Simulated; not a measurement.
# BaHI: short molecular dynamics

The task, for BaHI: run short molecular dynamics at set temperatures.

Computed with an electronic-structure code (DFT PBE, scalar-relativistic, plane waves, PAW, unless a step's input says otherwise).

**1. The structure to begin with**

The structure is tetragonal, space group P4/nmm (No. 129). The conventional cell has a = 4.828 Å, b = 4.828 Å, c = 7.867 Å, α = 90.00°, β = 90.00°, γ = 90.00°. Around Ba (site symmetry 4mm) lie 4 H at 2.84 Å and 6 I at 3.56 to 4.01 Å. H (site symmetry -4m2) is surrounded by 4 Ba at 2.84 Å. I (site symmetry 4mm) is surrounded by 4 H at 3.49 Å and 6 Ba at 3.56 to 4.01 Å.

Structure file:

```
Ba H I
1.0
    -4.82800    4.82800    0.00000
     0.00000    0.00000   -7.86700
    -4.82800   -9.65600    0.00000
Ba H I
6 6 6
Direct
  0.50000 0.81000 0.50000
  0.83333 0.81000 0.16667
  0.16667 0.81000 0.83333
  0.00000 0.19000 0.50000
  0.33333 0.19000 0.16667
  0.66667 0.19000 0.83333
  0.33333 0.00000 0.66667
  0.66667 0.00000 0.33333
  0.00000 0.00000 0.00000
  0.16667 0.00000 0.33333
  0.50000 0.00000 0.00000
  0.83333 0.00000 0.66667
  0.50000 0.32000 0.50000
  0.83333 0.32000 0.16667
  0.16667 0.32000 0.83333
  0.00000 0.68000 0.50000
  0.33333 0.68000 0.16667
  0.66667 0.68000 0.83333
```

The cell is taken as given, not relaxed at this level.

**2. The perfect supercell on the trajectory's mesh**

Contents of input.yaml:

```yaml
crystal:
  lattice:
    - [-4.828, 4.828, 0.0]
    - [0.0, 0.0, -7.867]
    - [-4.828, -9.656, 0.0]
  atoms:
    - { symbol: Ba, position: [0.5, 0.81, 0.5] }
    - { symbol: Ba, position: [0.8333333333, 0.81, 0.1666666667] }
    - { symbol: Ba, position: [0.1666666667, 0.81, 0.8333333333] }
    - { symbol: Ba, position: [0.0, 0.19, 0.5] }
    - { symbol: Ba, position: [0.3333333333, 0.19, 0.1666666667] }
    - { symbol: Ba, position: [0.6666666667, 0.19, 0.8333333333] }
    - { symbol: H, position: [0.3333333333, 0.0, 0.6666666667] }
    - { symbol: H, position: [0.6666666667, 0.0, 0.3333333333] }
    - { symbol: H, position: [0.0, 0.0, 0.0] }
    - { symbol: H, position: [0.1666666667, 0.0, 0.3333333333] }
    - { symbol: H, position: [0.5, 0.0, 0.0] }
    - { symbol: H, position: [0.8333333333, 0.0, 0.6666666667] }
    - { symbol: I, position: [0.5, 0.32, 0.5] }
    - { symbol: I, position: [0.8333333333, 0.32, 0.1666666667] }
    - { symbol: I, position: [0.1666666667, 0.32, 0.8333333333] }
    - { symbol: I, position: [0.0, 0.68, 0.5] }
    - { symbol: I, position: [0.3333333333, 0.68, 0.1666666667] }
    - { symbol: I, position: [0.6666666667, 0.68, 0.8333333333] }
  symmetry: { detect: false }
basis:
  ecutwfc: 420
kpoints:
  mp_grid: { grid: [2, 1, 2], shift: [0.5, 0.0, 0.5] }
hamiltonian:
  xc: pbe
scf:
  occupations: { method: gaussian, width: 0.1 }
output:
  forces: true
  stress: true
  eigenvalues: true
```

Command:

```sh
$ dft run input.yaml --threads 4 --pin off --max-ram 5120MiB --backend cpu --events-out ev --progress --plain --runs-dir out
```

The log of the run:

```text
Warning: RAYON_NUM_THREADS=4 ignored (pool sized by the plan → 4); use --threads N
Engine: dft, aarch64-unknown-linux-gnu
Pseudopotentials: kind: paw
Pseudopotential: Ba, paw, valence charge 10, recommended cutoff 420 eV (normal), Ba.paw
Pseudopotential: H, paw, valence charge 1, recommended cutoff 420 eV (normal), H.paw
Pseudopotential: I, paw, valence charge 17, recommended cutoff 420 eV (normal), I.paw
Functional definition: PBE
  parameter kappa = 0.804
  parameter beta = 0.06672455060314922
  exchange = pbe_x(kappa = kappa, mu = beta*pi^2/3)
  correlation = pbe_c(beta = beta)
Crystal: 18 atoms, lattice volume = 550.129 Å³
Basis set: ecut = 420 eV, 10771 PW (Γ), exchange–correlation on 96×108×150 points (8 copies of the dense FFT grid, shifted against one another)
Bands: 102, of which v1, the nominal top of the filled ones, is band 84 counted from 1 (83 counted from 0)
Symmetry: 1 space group operations
k-points: 2 of 4 (time reversal used)
Non-local potential: Ba, projectors of the file, l = 0: 3, l = 1: 2, l = 2: 2, l = 3: 2
Non-local potential: H, projectors of the file, l = 0: 2, l = 1: 1
Non-local potential: I, projectors of the file, l = 0: 2, l = 1: 2, l = 2: 2, l = 3: 2
PAW form: soft (Blöchl's): semilocal exchange-correlation on the pseudo side does not see the compensation charge
PAW one-centre angular grid: Ba, 194 points (default); XC on 64 Gauss nodes
PAW one-centre angular grid: H, 110 points (default); XC on 64 Gauss nodes
PAW one-centre angular grid: I, 590 points (default); XC on 64 Gauss nodes
Initial density: superposition of atomic densities (neutral atoms: chi_scale 0, normalization atom), corrected by the library's trained network
Initial wavefunctions: pseudopotential atomic-orbital guess
Functional: x = pbe(κ = 0.804, μ = 0.2195149727645171), c = pbe(β = 0.06672455060314922)
SCF iter   1: F=—  HF=-80890.955012 eV  |F-HF|=—  |Δ(HF+E_count)|=         —  Δρ=1.88e-3  dr2=3.53e-2  ethr=1.77e-3  ⟨swp⟩=16.5  Hψ=1292  notcnv=0
preconditioner: auto → Resta (q_TF=auto, 2.239 Å⁻¹)  ε∞=3.0  [insulator: Δε(μ)=3.395 eV  Ē_g=10.950 eV  σ=0.100 eV  W_gap=1.00  n_scr=104 (ndim 8)  ℏωp=15.5 eV  f_vac=0.010  D(μ)=0.00/eV (n_scr^D=0)  ε∞_Penn≈3.0]
SCF iter   2: F=—  HF=-80890.955720 eV  |F-HF|=—  |Δ(HF+E_count)|=   7.08e-4  Δρ=9.67e-4  dr2=6.03e-3  ethr=2.10e-5  ⟨swp⟩=2.0  Hψ=382  notcnv=0  defer=2
SCF iter   3: F=—  HF=-80890.958800 eV  |F-HF|=—  |Δ(HF+E_count)|=   3.08e-3  Δρ=2.87e-4  dr2=4.56e-4  ethr=3.59e-6  ⟨swp⟩=2.0  Hψ=351  notcnv=0
automatic band count: iteration 3 solves 97 bands in place of 102: the levels show a gap, and the empty bands left out lie too high to hold charge; the band table lists the bands solved (type scf.n_extra_bands for more)
SCF iter   4: F=—  HF=-80890.959255 eV  |F-HF|=—  |Δ(HF+E_count)|=   4.55e-4  Δρ=6.25e-5  dr2=2.65e-5  ethr=2.71e-7  ⟨swp⟩=2.0  Hψ=269  notcnv=0
SCF iter   5: F=—  HF=-80890.959455 eV  |F-HF|=—  |Δ(HF+E_count)|=   2.00e-4  Δρ=1.50e-5  dr2=1.21e-6  ethr=1.57e-8  ⟨swp⟩=2.0  Hψ=351  notcnv=0
SCF iter   6: F=-80890.959456 eV  HF=-80890.959456 eV  |F-HF|=3.82e-8  |Δ(HF+E_count)|=   1.11e-6  Δρ=4.18e-6  dr2=7.96e-8  ethr=5.95e-11  ⟨swp⟩=13.5  Hψ=1123  notcnv=0
SCF 1 converged in 6 iterations: F = -80890.959456 eV  dr2 = 7.96e-8
SCF converged after 6 iterations
Free energy (F): -80890.959456 eV
Harris-Foulkes:  -80890.959456 eV  (|F-HF|=3.82e-8)
Internal energy: -80890.959456 eV  (E = F + TS)
E sigma→0 (E₀):  -80890.959456 eV
Fermi energy:    7.282854 eV
--- Per-component energies (eV) ---
  E_band       = -2643.939138
  E_kinetic    = 2218.478291
  E_local      = -14727.094771  (includes V_loc(G=0)·N_el)
  E_nonlocal   = -193.031340
  E_hartree    = 7219.863260
  E_xc         = -1832.059767
  E_vxc        = -1656.518445  (∫ρ·V_xc dr)
  E_paw        = -60259.334486  (= ΣΔE_a)
  E_vpaw       = -2725.475363  (= ΣTr[D̂ρ^β])
  E_aug_tail   = -0.007031  (compensation charges beyond the density's cutoff)
  E_ewald      = -13317.773611
  E_smearing   = -0.000000  (= −TS)
  E_closure    = 0.000000  (closes the sum)
  Σ components = -80890.959456   (vs F -80890.959456, Δ=0.00e0)
--- Forces (eV/Å), atoms counted from 1 ---
  atom   1  Ba    -0.00000136    -0.00000012    -0.36079159
  atom   2  Ba     0.00000102     0.00000173    -0.36079216
  atom   3  Ba     0.00000061    -0.00000072    -0.36079181
  atom   4  Ba    -0.00000056    -0.00000193     0.36079221
  atom   5  Ba     0.00000109     0.00000085     0.36079158
  atom   6  Ba    -0.00000140    -0.00000000     0.36079200
  atom   7  H     -0.00000041    -0.00000049     0.00031101
  atom   8  H      0.00000015     0.00000027     0.00031082
  atom   9  H      0.00000027     0.00000025     0.00031098
  atom  10  H      0.00000022     0.00000015    -0.00031167
  atom  11  H      0.00000019     0.00000020    -0.00031155
  atom  12  H     -0.00000048    -0.00000050    -0.00031155
  atom  13  I      0.00000371    -0.00000034    -0.39851247
  atom  14  I     -0.00000454    -0.00000502    -0.39851432
  atom  15  I     -0.00000258     0.00000041    -0.39851475
  atom  16  I     -0.00000127     0.00000250     0.39851650
  atom  17  I     -0.00000201     0.00000011     0.39851078
  atom  18  I      0.00000289    -0.00000037     0.39851391
  max |Σ_I F_I| component: 4.44e-6 eV/Å
--- Stress (GPa, compression-positive) ---
       -1.156407       0.015715      -0.000000
        0.015715      -1.157532      -0.000000
       -0.000000      -0.000000       1.831878
  P = ⅓ Tr σ = -0.1607 GPa (-1.607 kbar)
--- Band table (eV) ---
  k-point 0: bands = ["-38.2687", "-38.2686", "-38.2686", "-38.2686", "-38.2686", "-38.2686", "-38.2645", "-38.2645", "-38.2645", "-38.2645", "-38.2644", "-38.2644", "-38.2385", "-38.2385", "-38.2385", "-38.2384", "-38.2384", "-38.2384", "-38.2380", "-38.2380", "-38.2379", "-38.2379", "-38.2378", "-38.2378", "-38.2323", "-38.2323", "-38.2322", "-38.2322", "-38.2322", "-38.2322", "-20.9988", "-20.9941", "-20.9847", "-20.9826", "-20.9818", "-20.9816", "-6.6788", "-6.6758", "-6.6110", "-6.5977", "-6.5277", "-6.4653", "-6.3340", "-6.3107", "-6.2951", "-6.2313", "-6.1846", "-6.1824", "-6.1644", "-6.1563", "-6.1444", "-6.1293", "-6.1025", "-6.0900", "-5.6885", "-5.6528", "-5.5271", "-5.5083", "-5.4419", "-5.4333", "3.1680", "3.2036", "3.2076", "3.2194", "3.3568", "3.3702", "3.4889", "3.6305", "3.8674", "3.8709", "3.8769", "3.9344", "4.0690", "4.1063", "4.1078", "4.2130", "4.2164", "4.3387", "4.8977", "5.0374", "5.0867", "5.1913", "5.5546", "5.5791", "8.9866", "9.2622", "9.2626", "9.3176", "9.3645", "9.3967", "9.5379", "9.5454", "9.6817", "9.6900", "10.2719", "10.3244", "10.3290"]
  k-point 1: bands = ["-38.2687", "-38.2686", "-38.2686", "-38.2686", "-38.2686", "-38.2685", "-38.2645", "-38.2645", "-38.2645", "-38.2644", "-38.2644", "-38.2644", "-38.2385", "-38.2385", "-38.2385", "-38.2384", "-38.2384", "-38.2384", "-38.2380", "-38.2380", "-38.2379", "-38.2379", "-38.2378", "-38.2378", "-38.2323", "-38.2323", "-38.2322", "-38.2322", "-38.2322", "-38.2322", "-21.0015", "-20.9888", "-20.9843", "-20.9843", "-20.9834", "-20.9815", "-6.6845", "-6.6755", "-6.6056", "-6.6055", "-6.5553", "-6.4860", "-6.3017", "-6.2604", "-6.2129", "-6.2129", "-6.1969", "-6.1918", "-6.1917", "-6.1880", "-6.1728", "-6.1344", "-6.1193", "-6.1001", "-5.6341", "-5.5863", "-5.5580", "-5.5579", "-5.4573", "-5.4461", "3.0997", "3.1493", "3.1795", "3.2136", "3.2141", "3.6329", "3.6495", "3.8227", "3.8401", "3.8514", "3.8517", "3.8945", "4.0205", "4.0207", "4.0451", "4.0716", "4.3644", "4.4138", "4.9292", "5.1099", "5.1099", "5.1830", "5.4035", "5.4136", "9.0949", "9.1575", "9.3034", "9.4349", "9.4671", "9.4674", "9.4868", "9.7561", "9.7994", "10.1043", "10.2265", "10.2419", "10.3610"]
```

It took 4.8 s on 4 threads of an Arm CPU, shared host; peak memory 0.86 GiB.

(Continued in part 2 of 2.)
